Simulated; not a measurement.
# The cluster C4Na+: single points with varied inputs

How do the results and run time of the cluster C4Na+ respond when the settings are drawn wide?

Computed with an electronic-structure code, Gaussian basis. Level: the settings change from run to run.

## Step 1: The molecule

The geometry comes from an earlier relaxation with r2SCAN-D4/def2-SVP; it is a stationary point.

5 atoms, charge 1, spin multiplicity 1.

Atoms are counted from 1 here; the program's logs count them from 0.

Bond lengths: Na1–C4 2.513 Å, C2–C3 1.463 Å, C2–C5 1.463 Å, C3–C4 1.423 Å, C3–C5 1.502 Å, C4–C5 1.423 Å. Angles: C3–C2–C5 61.8°, C2–C3–C4 117.2°, C2–C3–C5 59.1°, C4–C3–C5 58.1°, Na1–C4–C3 148.2°, Na1–C4–C5 148.1°, C3–C4–C5 63.7°, C2–C5–C3 59.1°, C2–C5–C4 117.2°, C3–C5–C4 58.1°.

Coordinates:

```tsv
atom	x (Å)	y (Å)	z (Å)
Na1	1.25098	-2.70812	0.14412
C2	-0.83459	1.80455	-0.09281
C3	0.37405	0.98124	-0.04875
C4	0.19931	-0.42910	0.01846
C5	-0.98976	0.35142	-0.02103
```

## Step 2: revPBE/6-31++G**

Options: density fitting with def2-universal-jkfit.

Contents of in.yaml:

```yaml
crystal:
  periodic: [false, false, false]
  atoms:
    - {symbol: Na, position_ang: [1.250984, -2.708118, 0.144123]}
    - {symbol: C, position_ang: [-0.834588, 1.804553, -0.092806]}
    - {symbol: C, position_ang: [0.374054, 0.981242, -0.048748]}
    - {symbol: C, position_ang: [0.199310, -0.429102, 0.018464]}
    - {symbol: C, position_ang: [-0.989761, 0.351425, -0.021033]}
basis:
  gaussian: {orbitals: "6-31++G**", fitting: {mean_field: def2-universal-jkfit}}
total_charge: 1
hamiltonian: {xc: {name: revPBE}}
scf: {omitted_lower_state_checks: [starts]}
```

Started as:

```
> dft run in.yaml --threads 4 --pin off --events-out ev --progress --plain --max-ram 3916MiB
```

Output:

```text
Functional definition: revPBE
  name "revPBE"
  cite "Zhang & Yang, Phys. Rev. Lett. 80, 890 (1998) doi:10.1103/PhysRevLett.80.890"
  cite "Perdew, Burke & Ernzerhof, Phys. Rev. Lett. 77, 3865 (1996) doi:10.1103/PhysRevLett.77.3865"
  parameter kappa = 1.245
  parameter beta = 0.06672455060314922
  exchange = pbe_x(kappa = kappa, mu = beta*pi^2/3)
  correlation = pbe_c(beta = beta)
these checks for a lower state are left out or cut short: starts
412 factors; integrals over basis functions are off by at most 2.7e-1 eV
mean field evaluation 1: about -8538.5793 eV, gradient 5.6e1 eV
mean field evaluation 2: about -8534.6868 eV, gradient 6.7e1 eV
mean field evaluation 4: about -8547.1898 eV, gradient 1.2e1 eV
mean field evaluation 8: about -8547.5850 eV, gradient 1.9e-1 eV
mean field evaluation 16: about -8547.5851 eV, gradient 4.3e-5 eV
mean field -8547.58507094 eV, -314.1179575958 hartree, gradient 4.3e-5 eV, S^2 0.000000; 0 other end points of the search recorded, 0 dependent functions left out
reference -8547.58514363 eV, -314.1179602672 hartree; 17, 17 occupied and 82, 82 virtual orbitals, 412 factors
Total energy: -8547.58514363 eV, -314.1179602672 hartree
Checks for a lower state left out: starts
```

It took 0.3 s on 4 threads of AMD EPYC 9R45, shared host.

## Step 3: PBE/cc-pVTZ

This run has atoms shaken by 0.08 Å, D4 dispersion.

Contents of in.yaml:

```yaml
crystal:
  periodic: [false, false, false]
  atoms:
    - {symbol: Na, position_ang: [1.233576, -2.694777, 0.143163]}
    - {symbol: C, position_ang: [-0.736333, 1.710157, -0.004020]}
    - {symbol: C, position_ang: [0.321271, 0.953405, -0.102411]}
    - {symbol: C, position_ang: [0.054389, -0.494943, 0.066776]}
    - {symbol: C, position_ang: [-1.004390, 0.287428, -0.031170]}
basis:
  gaussian: {orbitals: cc-pVTZ}
total_charge: 1
hamiltonian: {xc: {name: PBE}, dispersion: d4}
```

Same command.

Output:

```text
Functional definition: PBE
  name "PBE"
  cite "Perdew, Burke & Ernzerhof, Phys. Rev. Lett. 77, 3865 (1996) doi:10.1103/PhysRevLett.77.3865"
  parent pbe
  parameter kappa = 0.804
  parameter beta = 0.06672455060314922
  exchange = pbe_x(kappa = kappa, mu = beta*pi^2/3)
  correlation = pbe_c(beta = beta)
920 factors; their error is unknown
mean field evaluation 1: about -8528.3030 eV, gradient 7.1e1 eV
mean field evaluation 2: about -8502.5027 eV, gradient 1.2e2 eV
mean field evaluation 4: about -8540.4212 eV, gradient 2.2e1 eV
mean field evaluation 8: about -8541.7168 eV, gradient 2.6e0 eV
mean field evaluation 16: about -8541.7083 eV, gradient 1.8e-3 eV
mean field -8541.70833175 eV, -313.9019914141 hartree, gradient 8.9e-6 eV, S^2 0.000000; 2 other end points of the search recorded, 0 dependent functions left out
reference -8541.70839278 eV, -313.9019936568 hartree; 17, 17 occupied and 137, 137 virtual orbitals, 920 factors
Total energy: -8541.80672104 eV, -313.9056071535 hartree
```

Wall time 0.6 s (4 threads of AMD EPYC 9R45, shared host).

## Step 4: B3LYP/def2-SVP

This run has atoms shaken by 0.08 Å, a grid of angular degree 11, finite nuclei, D3(BJ) dispersion.

Contents of in.yaml:

```yaml
crystal:
  periodic: [false, false, false]
  atoms:
    - {symbol: Na, position_ang: [1.229818, -2.679431, 0.156142]}
    - {symbol: C, position_ang: [-0.846761, 1.877078, -0.313161]}
    - {symbol: C, position_ang: [0.200063, 1.043507, -0.109342]}
    - {symbol: C, position_ang: [0.218101, -0.576673, 0.091836]}
    - {symbol: C, position_ang: [-0.939749, 0.316857, -0.081408]}
basis:
  gaussian: {orbitals: def2-SVP, final_grid: {core_spheres: 5, valence_spheres: 4, degree: 11}, nuclear_model: gaussian}
total_charge: 1
hamiltonian: {xc: {name: B3LYP}, dispersion: d3bj}
output: {forces: true}
```

Same command.

Output (excerpt; [...] marks lines left out):

```text
Functional definition: B3LYP
  name "B3LYP"
  cite "Stephens, Devlin, Chabalowski & Frisch, J. Phys. Chem. 98, 11623 (1994) doi:10.1021/j100096a001"
  cite "Becke, Phys. Rev. A 38, 3098 (1988) doi:10.1103/PhysRevA.38.3098"
  cite "Lee, Yang & Parr, Phys. Rev. B 37, 785 (1988) doi:10.1103/PhysRevB.37.785"
  cite "Vosko, Wilk & Nusair, Can. J. Phys. 58, 1200 (1980) doi:10.1139/p80-159"
[...]
718 factors; integrals over basis functions are off by at most 1.4e-3 eV
[...]
mean field -8543.27733683 eV, -313.9596512872 hartree, gradient 5.7e-5 eV, S^2 0.000000; 2 other end points of the search recorded, 0 dependent functions left out
[...]
reference -8543.27761071 eV, -313.9596613522 hartree; 17, 17 occupied and 54, 54 virtual orbitals, 718 factors
Total energy: -8543.46870102 eV, -313.9666837914 hartree
Atom 0 at     1.229818    -2.679431     0.156142 Å, force     0.257668    -0.461446     0.075694 eV/Å
Atom 1 at    -0.846761     1.877078    -0.313161 Å, force    -2.342848    -0.519011    -0.041054 eV/Å
Atom 2 at     0.200063     1.043507    -0.109342 Å, force     7.587704    -3.212646     0.894990 eV/Å
Atom 3 at     0.218101    -0.576673     0.091836 Å, force    -1.937009     6.501866    -0.970671 eV/Å
Atom 4 at    -0.939749     0.316857    -0.081408 Å, force    -3.565515    -2.308763     0.041041 eV/Å
Dipole moment:     0.923945    -1.819053     0.152674 e Å
```

Wall time 0.25 s (4 threads of AMD EPYC 9R45, shared host).

Largest force 8.288 eV/Å.

## Step 5: B97M-V/cc-pVDZ

This run has charge +2, multiplicity 2.

Contents of in.yaml:

```yaml
crystal:
  periodic: [false, false, false]
  atoms:
    - {symbol: Na, position_ang: [1.250984, -2.708118, 0.144123]}
    - {symbol: C, position_ang: [-0.834588, 1.804553, -0.092806]}
    - {symbol: C, position_ang: [0.374054, 0.981242, -0.048748]}
    - {symbol: C, position_ang: [0.199310, -0.429102, 0.018464]}
    - {symbol: C, position_ang: [-0.989761, 0.351425, -0.021033]}
basis:
  gaussian: {orbitals: cc-pVDZ}
total_charge: 2
magnetization: {spin_polarized: true, initial_magnetization: 1}
hamiltonian: {xc: {name: B97M-V}}
scf: {omitted_lower_state_checks: [starts]}
output: {forces: true}
```

Same command.

Output (excerpt; [...] marks lines left out):

```text
Functional definition: B97M-V
  name "B97M-V"
  cite "Mardirossian & Head-Gordon, J. Chem. Phys. 142, 074111 (2015) doi:10.1063/1.4907719"
  cite "Becke, J. Chem. Phys. 107, 8554 (1997) doi:10.1063/1.475007"
  cite "Vydrov & Van Voorhis, J. Chem. Phys. 133, 244103 (2010) doi:10.1063/1.3521275"
  # Of w^i u^j: cxij and so on, Table III.
[...]
  gx(w, u) = cx00 + cx01*u + cx02*u^2 + (cx10 + cx11*u)*w
  gss(w, u) = css00 + css02*u^2 + css10*w + (css32*w^3 + css42*w^4)*u^2
  gos(w, u) = cos00 + cos01*u + cos03*u^3 + cos10*w + cos32*w^3*u^2
[...]
      + integral(e_c_pw_mod_opposite_spin*gos(b97_w_opposite, b97_u_opposite)) + vv10(b, c)
[...]
968 factors; their error is unknown
[...]
mean field -8534.34634038 eV, -313.6314432212 hartree, gradient 3.1e-6 eV, S^2 0.761529; 0 other end points of the search recorded, 0 dependent functions left out
[...]
reference -8534.34639870 eV, -313.6314453646 hartree; 17, 16 occupied and 57, 58 virtual orbitals, 968 factors
Total energy: -8534.34639870 eV, -313.6314453646 hartree
Atom 0 at     1.250984    -2.708118     0.144123 Å, force     0.349335    -0.755591     0.038232 eV/Å
Atom 1 at    -0.834588     1.804553    -0.092806 Å, force     1.157096    -2.500985     0.129397 eV/Å
Atom 2 at     0.374054     0.981242    -0.048748 Å, force    -2.235879     1.561283    -0.087225 eV/Å
Atom 3 at     0.199310    -0.429102     0.018464 Å, force     0.468788    -1.017285     0.057474 eV/Å
Atom 4 at    -0.989761     0.351425    -0.021033 Å, force     0.260660     2.712577    -0.137878 eV/Å
Dipole moment:     0.289521    -0.627260     0.035107 e Å
Checks for a lower state left out: starts
```

Run time: 3.9 s. Hardware: 4 threads of AMD EPYC 9R45, shared host.

Largest force 2.759 eV/Å, ⟨S²⟩ 0.762.

## Step 6: The runs in one table

```tsv
level	charge	multiplicity	geometry	functions	energy (eV)	time
revPBE/6-31++G**	1	1	relaxed	99	-8547.585	0.3 s
PBE/cc-pVTZ	1	1	shaken	154	-8541.807	0.6 s
B3LYP/def2-SVP	1	1	shaken	71	-8543.469	0.25 s
B97M-V/cc-pVDZ	2	2	relaxed	74	-8534.346	3.9 s
```

## Step 7: What came out

| quantity | value |
| --- | --- |
| runs | 4 |
| quickest | B3LYP/def2-SVP, 0.25 s |
| slowest | B97M-V/cc-pVDZ, 3.9 s |

What this shows: The runs differ in state or geometry as well as level, so their energies can't be set against each other. B97M-V/cc-pVDZ took 16 times as long as B3LYP/def2-SVP. The jobs differ in tasks and options as well as level.
